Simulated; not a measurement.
# BGeNH (doublet): wave-function methods side by side at a displaced geometry (v1), cc-pVDZ

How much of the correlation energy of BGeNH (doublet) does each wave-function method recover here?

Program: an electronic-structure code, Gaussian basis. Level of theory: cc-pVDZ, core rule «outside noble gas», up to 16 orbitals frozen. These are calculated values, not measurements.

Plan: UHF; CCSD(T) on ROHF; CCSD(T) on UHF; BCCD(T) on ROHF; CISD; CCSDT(Q) on ROHF; CCSDT(Q) on UHF; CASSCF and MRCISD+Q, 9 electrons in 9 orbitals; CASSCF and NEVPT2, 9 electrons in 9 orbitals.

22 further runs of the same task are left out: 6 that didn't finish, 16 set aside as unsound or not needed.

## 1. What is computed

The geometry is a PBE0/def2-TZVP stationary point (not a proven minimum) with its atoms shifted at random (size 0.040 Å). No spin-orbit coupling is included. The filled d shell of Ge may be among the frozen orbitals whatever the setting's name suggests; the logs give the count.

4 atoms, charge 0, spin multiplicity 2.

Atoms are counted from 1 here; the program's logs count them from 0.

Bond lengths: B1–Ge2 1.936 Å, B1–H4 1.157 Å, Ge2–N3 1.731 Å. Angles: Ge2–B1–H4 142.0°, B1–Ge2–N3 151.4°.

In the tables R marks a restricted open-shell determinant and U an unrestricted one; 'frontier' is the active space of 9 electrons in 9 orbitals; energies count from the table's Hartree-Fock row.

## 2. UHF

Contents of in.yaml:

```yaml
crystal:
  periodic: [false, false, false]
  atoms:
    - {symbol: B, position_ang: [-0.005520, -0.408986, 1.869519]}
    - {symbol: Ge, position_ang: [-0.006353, 0.113261, 0.005138]}
    - {symbol: N, position_ang: [0.041611, -0.273767, -1.681106]}
    - {symbol: H, position_ang: [-0.061166, 0.028579, 2.938809]}
basis:
  gaussian: {orbitals: cc-pVDZ}
magnetization: {spin_polarized: true, initial_magnetization: 1}
hamiltonian: {xc: hf}
output: {orbitals: {seedname: orbitals}}
```

Started as:

```sh
$ dft run in.yaml --threads 1 --pin off --events-out ev --progress --plain --max-ram 2393MiB
```

Log, shortened:

```text
Functional definition: HF
  name "HF"
  cite "Fock, Z. Phys. 61, 126 (1930) doi:10.1007/BF01340294"
  parent pbe
[...]
641 factors; integrals over basis functions are off by at most 1.2e-3 eV
[...]
mean field -58637.54264990 eV, -2154.8899464298 hartree, gradient 1.7e-6 eV, S^2 2.066631; 10 other end points of the search recorded, 0 dependent functions left out
reference -58637.54264990 eV, -2154.8899464298 hartree; 23, 22 occupied and 37, 38 virtual orbitals, 641 factors
Total energy: -58637.54264990 eV, -2154.8899464298 hartree
```

It took 7 s on 1 thread of Arm Neoverse V2, shared host.

From the report: ⟨S²⟩ of the determinant 2.067 (pure doublet: 0.75). The determinant is far from a pure spin state, so its energy mixes those of several spin states (harmless only where they are near-degenerate, as at dissociation).

## 3. CCSD(T) on ROHF

in.yaml: that of step 2 with these lines changed.

```diff
@@ -9,4 +9,3 @@
   gaussian: {orbitals: cc-pVDZ}
-magnetization: {spin_polarized: true, initial_magnetization: 1}
-hamiltonian: {xc: hf}
-output: {orbitals: {seedname: orbitals}}
+magnetization: {spin_polarized: false, initial_magnetization: 1}
+correlation: {method: ccsd_t, electrons: outside_noble_gas}
```

Same command.

Log, shortened:

```text
Functional definition: HF
  name "HF"
  cite "Fock, Z. Phys. 61, 126 (1930) doi:10.1007/BF01340294"
  parent pbe
[...]
641 factors; integrals over basis functions are off by at most 1.2e-3 eV
[...]
mean field -58635.78997470 eV, -2154.8255368042 hartree, gradient 2.8e-6 eV, S^2 0.750000; 24 other end points of the search recorded, 0 dependent functions left out
[...]
determinant -58635.78997470 eV, -2154.8255368042 hartree, with singles and doubles -58645.34701033 eV, -2155.1767513858 hartree
determinant -58635.32031536 eV, -2154.8082771419 hartree, with singles and doubles -58645.34666305 eV, -2155.1767386232 hartree
determinant -58635.30971101 eV, -2154.8078874391 hartree, with singles and doubles -58645.35298064 eV, -2155.1769707906 hartree
determinant -58635.30164917 eV, -2154.8075911722 hartree, with singles and doubles -58645.40131611 eV, -2155.1787470864 hartree
[...]
determinant -58635.17976688 eV, -2154.8031120804 hartree, with singles and doubles -58644.94976976 eV, -2155.1621530642 hartree
determinant -58635.04428827 eV, -2154.7981333335 hartree, with singles and doubles -58645.44370355 eV, -2155.1803047960 hartree
[...]
unrestricted determinant -58637.54264990 eV, -2154.8899464298 hartree, S^2 2.0666
16 core orbitals not correlated: weight in the atoms' cores, before any rotation towards them, 0.998 or more for the frozen orbitals, at most 0.003 for the correlated occupied ones
reference -58635.04428827 eV, -2154.7981333335 hartree; 7, 6 occupied and 37, 38 virtual orbitals, 641 factors
second order -10.25368751 eV of doubles, -0.28898873 eV of singles
cycle   1  -9.00899341 eV  change     1.5e0 eV  update   2.7e-1
[...]
cycle  24  -10.39940521 eV  change   -9.9e-6 eV  update   1.5e-5
perturbative correction -0.76938269 eV, -0.0282742923 hartree
WARN: the results are in doubt because among natural orbitals full CI differs from the method by -0.084 eV
Total energy: -58646.21307617 eV, -2155.2085787182 hartree
In doubt: among natural orbitals full CI differs from the method by -0.084 eV
```

Wall time 37 s (1 thread of Arm Neoverse V2, shared host).

From the report: correlation -11.1688 eV; T1 0.065; largest double amplitude 0.13. The program marks this result as in doubt; its last lines say why.

## 4. CCSD(T) on UHF

in.yaml: that of step 3 with these lines changed.

```diff
@@ -9,3 +9,3 @@
   gaussian: {orbitals: cc-pVDZ}
-magnetization: {spin_polarized: false, initial_magnetization: 1}
+magnetization: {spin_polarized: true, initial_magnetization: 1}
 correlation: {method: ccsd_t, electrons: outside_noble_gas}
```

Launched as before.

Log, shortened:

```text
Functional definition: HF
  name "HF"
  cite "Fock, Z. Phys. 61, 126 (1930) doi:10.1007/BF01340294"
  parent pbe
[...]
641 factors; integrals over basis functions are off by at most 1.2e-3 eV
[...]
mean field -58637.54264990 eV, -2154.8899464298 hartree, gradient 1.7e-6 eV, S^2 2.066631; 17 other end points of the search recorded, 0 dependent functions left out
determinant -58637.54264990 eV, -2154.8899464298 hartree, with singles and doubles -58645.48911591 eV, -2155.1819736695 hartree
determinant -58636.94014184 eV, -2154.8678046670 hartree, with singles and doubles -58645.10419611 eV, -2155.1678281275 hartree
determinant -58636.91761178 eV, -2154.8669767025 hartree, with singles and doubles -58644.91666650 eV, -2155.1609365417 hartree
determinant -58636.76056193 eV, -2154.8612052270 hartree, with singles and doubles -58645.35076035 eV, -2155.1768891964 hartree
[...]
determinant -58636.65489641 eV, -2154.8573220908 hartree, with singles and doubles -58645.34733896 eV, -2155.1767634627 hartree
determinant -58636.63865744 eV, -2154.8567253198 hartree, with singles and doubles -58645.43427722 eV, -2155.1799583849 hartree
determinant -58636.38466538 eV, -2154.8473912839 hartree, with singles and doubles -58645.49718051 eV, -2155.1822700380 hartree
determinant -58636.38466538 eV, -2154.8473912839 hartree, with singles and doubles -58645.56490374 eV, -2155.1847588209 hartree
16 core orbitals not correlated: weight in the atoms' cores, before any rotation towards them, 0.993 or more for the frozen orbitals, at most 0.006 for the correlated occupied ones
reference -58637.54264990 eV, -2154.8899464298 hartree; 7, 6 occupied and 37, 38 virtual orbitals, 641 factors
second order -6.26158787 eV of doubles, -0.00000000 eV of singles
cycle   1  -8.04476440 eV  change   -1.6e-6 eV  update   4.8e-6
perturbative correction -0.46948930 eV, -0.0172534136 hartree
Total energy: -58646.05690360 eV, -2155.2028394822 hartree
```

Wall time 32 s (1 thread of Arm Neoverse V2, shared host).

From the report: ⟨S²⟩ of the determinant 2.067 (pure doublet: 0.75); correlation -8.5143 eV; T1 0.089; largest double amplitude 0.12. The determinant is far from a pure spin state, so its energy mixes those of several spin states (harmless only where they are near-degenerate, as at dissociation).

## 5. BCCD(T) on ROHF

in.yaml: that of step 4 with these lines changed.

```diff
@@ -9,3 +9,3 @@
   gaussian: {orbitals: cc-pVDZ}
-magnetization: {spin_polarized: true, initial_magnetization: 1}
-correlation: {method: ccsd_t, electrons: outside_noble_gas}
+magnetization: {spin_polarized: false, initial_magnetization: 1}
+correlation: {method: bccd_t, electrons: outside_noble_gas}
```

Same command.

Log, shortened:

```text
Functional definition: HF
  name "HF"
  cite "Fock, Z. Phys. 61, 126 (1930) doi:10.1007/BF01340294"
  parent pbe
[...]
641 factors; integrals over basis functions are off by at most 1.2e-3 eV
[...]
mean field -58635.78997470 eV, -2154.8255368042 hartree, gradient 2.8e-6 eV, S^2 0.750000; 24 other end points of the search recorded, 0 dependent functions left out
[...]
determinant -58635.78997470 eV, -2154.8255368042 hartree, with singles and doubles -58645.34701033 eV, -2155.1767513858 hartree
determinant -58635.32031536 eV, -2154.8082771419 hartree, with singles and doubles -58645.34666305 eV, -2155.1767386232 hartree
determinant -58635.30971101 eV, -2154.8078874391 hartree, with singles and doubles -58645.35298064 eV, -2155.1769707906 hartree
determinant -58635.30164917 eV, -2154.8075911722 hartree, with singles and doubles -58645.40131611 eV, -2155.1787470864 hartree
[...]
determinant -58635.17976688 eV, -2154.8031120804 hartree, with singles and doubles -58644.94976976 eV, -2155.1621530642 hartree
determinant -58635.04428827 eV, -2154.7981333335 hartree, with singles and doubles -58645.44370355 eV, -2155.1803047960 hartree
[...]
unrestricted determinant -58637.54264990 eV, -2154.8899464298 hartree, S^2 2.0666
16 core orbitals not correlated: weight in the atoms' cores, before any rotation towards them, 0.998 or more for the frozen orbitals, at most 0.003 for the correlated occupied ones
reference -58635.04428827 eV, -2154.7981333335 hartree; 7, 6 occupied and 37, 38 virtual orbitals, 641 factors
second order -10.25368751 eV of doubles, -0.28898873 eV of singles
cycle   1  -10.16276698 eV  change    2.4e-1 eV  update   7.5e-2
[...]
cycle  23  -10.38146429 eV  change   -1.1e-6 eV  update   7.7e-6
perturbative correction -0.74404495 eV, -0.0273431478 hartree
WARN: the results are in doubt because among natural orbitals full CI differs from the method by -0.099 eV
Total energy: -58646.16979751 eV, -2155.2069882570 hartree
In doubt: among natural orbitals full CI differs from the method by -0.099 eV
```

Run time: 37 s. Hardware: 1 thread of Arm Neoverse V2, shared host.

From the report: correlation -11.1255 eV; largest double amplitude 0.12. The program marks this result as in doubt; its last lines say why.

## 6. CISD

in.yaml: that of step 5 with these lines changed.

```diff
@@ -10,2 +10,2 @@
 magnetization: {spin_polarized: false, initial_magnetization: 1}
-correlation: {method: bccd_t, electrons: outside_noble_gas}
+correlation: {active_space: {ras: {orbitals: [6, 1, 37], electrons: 13, max_holes: 2, max_particles: 2}, fixed_orbitals: true}}
```

Launched as before.

Log, shortened:

```text
Functional definition: HF
  name "HF"
  cite "Fock, Z. Phys. 61, 126 (1930) doi:10.1007/BF01340294"
  parent pbe
[...]
641 factors; integrals over basis functions are off by at most 1.2e-3 eV
[...]
mean field -58635.78997470 eV, -2154.8255368042 hartree, gradient 2.8e-6 eV, S^2 0.750000; 18 other end points of the search recorded, 0 dependent functions left out
reference -58635.78997470 eV, -2154.8255368042 hartree; 23, 22 occupied and 37, 38 virtual orbitals, 641 factors
state -58643.95644456 eV, -2155.1256490362 hartree
Total energy: -58643.95644456 eV, -2155.1256490362 hartree
```

It took 13 s on 1 thread of Arm Neoverse V2, shared host.

From the report: 128,582 determinants.

## 7. CCSDT(Q) on ROHF

in.yaml: that of step 6 with these lines changed.

```diff
@@ -10,2 +10,2 @@
 magnetization: {spin_polarized: false, initial_magnetization: 1}
-correlation: {active_space: {ras: {orbitals: [6, 1, 37], electrons: 13, max_holes: 2, max_particles: 2}, fixed_orbitals: true}}
+correlation: {method: ccsdt_q, electrons: outside_noble_gas}
```

Launched as before.

Log, shortened:

```text
Functional definition: HF
  name "HF"
  cite "Fock, Z. Phys. 61, 126 (1930) doi:10.1007/BF01340294"
  parent pbe
[...]
1137 factors; integrals over basis functions are off by at most 2.2e-7 eV
[...]
mean field -58635.79015220 eV, -2154.8255433273 hartree, gradient 2.9e-6 eV, S^2 0.750000; 24 other end points of the search recorded, 0 dependent functions left out
[...]
determinant -58635.79015220 eV, -2154.8255433273 hartree, with singles and doubles -58645.34719018 eV, -2155.1767579949 hartree
determinant -58635.32050245 eV, -2154.8082840172 hartree, with singles and doubles -58645.34683943 eV, -2155.1767451052 hartree
determinant -58635.30989775 eV, -2154.8078943019 hartree, with singles and doubles -58645.35315444 eV, -2155.1769771776 hartree
determinant -58635.30183445 eV, -2154.8075979810 hartree, with singles and doubles -58645.40149503 eV, -2155.1787536615 hartree
[...]
determinant -58635.17996340 eV, -2154.8031193025 hartree, with singles and doubles -58644.94996042 eV, -2155.1621600706 hartree
determinant -58635.04447240 eV, -2154.7981401001 hartree, with singles and doubles -58645.44388276 eV, -2155.1803113817 hartree
unrestricted determinant -58637.54283428 eV, -2154.8899532056 hartree, S^2 2.0666
16 core orbitals not correlated: weight in the atoms' cores, before any rotation towards them, 0.998 or more for the frozen orbitals, at most 0.003 for the correlated occupied ones
reference -58635.04447240 eV, -2154.7981401001 hartree; 7, 6 occupied and 37, 38 virtual orbitals, 1137 factors
second order -10.25369342 eV of doubles, -0.28898866 eV of singles
cycle   1  -9.00898972 eV  change     1.5e0 eV  update   3.0e-1
[...]
cycle  42  -11.16387231 eV  change   -6.8e-7 eV  update   1.4e-6
perturbative correction -0.15588555 eV, -0.0057286882 hartree
WARN: these amplitudes may be one of several solutions (largest doubles amplitude 0.19, level shift 0.15 eV)
Total energy: -58646.36423026 eV, -2155.2141335286 hartree
```

Wall time 3.6 min (1 thread of Arm Neoverse V2, shared host); peak memory 0.99 GiB.

From the report: correlation -11.3198 eV; T1 0.068; largest double amplitude 0.19. The report flags that the cluster equations may have other roots.

## 8. CCSDT(Q) on UHF

in.yaml: that of step 7 with these lines changed.

```diff
@@ -9,3 +9,3 @@
   gaussian: {orbitals: cc-pVDZ}
-magnetization: {spin_polarized: false, initial_magnetization: 1}
+magnetization: {spin_polarized: true, initial_magnetization: 1}
 correlation: {method: ccsdt_q, electrons: outside_noble_gas}
```

Launched as before.

Log, shortened:

```text
Functional definition: HF
  name "HF"
  cite "Fock, Z. Phys. 61, 126 (1930) doi:10.1007/BF01340294"
  parent pbe
[...]
1137 factors; integrals over basis functions are off by at most 2.2e-7 eV
[...]
mean field -58637.54283428 eV, -2154.8899532056 hartree, gradient 2.4e-6 eV, S^2 2.066633; 17 other end points of the search recorded, 0 dependent functions left out
determinant -58637.54283428 eV, -2154.8899532056 hartree, with singles and doubles -58645.48929646 eV, -2155.1819803047 hartree
determinant -58636.94033004 eV, -2154.8678115832 hartree, with singles and doubles -58645.10437701 eV, -2155.1678347755 hartree
determinant -58636.91780459 eV, -2154.8669837882 hartree, with singles and doubles -58644.91685822 eV, -2155.1609435873 hartree
determinant -58636.76075387 eV, -2154.8612122807 hartree, with singles and doubles -58645.35094153 eV, -2155.1768958546 hartree
[...]
determinant -58636.63884721 eV, -2154.8567322935 hartree, with singles and doubles -58645.43445860 eV, -2155.1799650505 hartree
determinant -58636.38484871 eV, -2154.8473980209 hartree, with singles and doubles -58645.49735930 eV, -2155.1822766083 hartree
determinant -58636.38484871 eV, -2154.8473980209 hartree, with singles and doubles -58645.56508317 eV, -2155.1847654149 hartree
16 core orbitals not correlated: weight in the atoms' cores, before any rotation towards them, 0.993 or more for the frozen orbitals, at most 0.006 for the correlated occupied ones
reference -58637.54283428 eV, -2154.8899532056 hartree; 7, 6 occupied and 37, 38 virtual orbitals, 1137 factors
second order -6.26159553 eV of doubles, -0.00000000 eV of singles
cycle   1  -6.98341217 eV  change   -7.2e-1 eV  update   1.3e-1
[...]
cycle  40  -8.69356767 eV  change   -9.3e-7 eV  update   4.0e-7
perturbative correction -0.12128246 eV, -0.0044570482 hartree
Total energy: -58646.35768441 eV, -2155.2138929732 hartree
```

It took 3.3 min on 1 thread of Arm Neoverse V2, shared host; peak memory 0.82 GiB.

From the report: ⟨S²⟩ of the determinant 2.067 (pure doublet: 0.75); correlation -8.8149 eV; T1 0.114; largest double amplitude 0.20. The determinant is far from a pure spin state, so its energy mixes those of several spin states (harmless only where they are near-degenerate, as at dissociation).

[end of part 1 of 2]
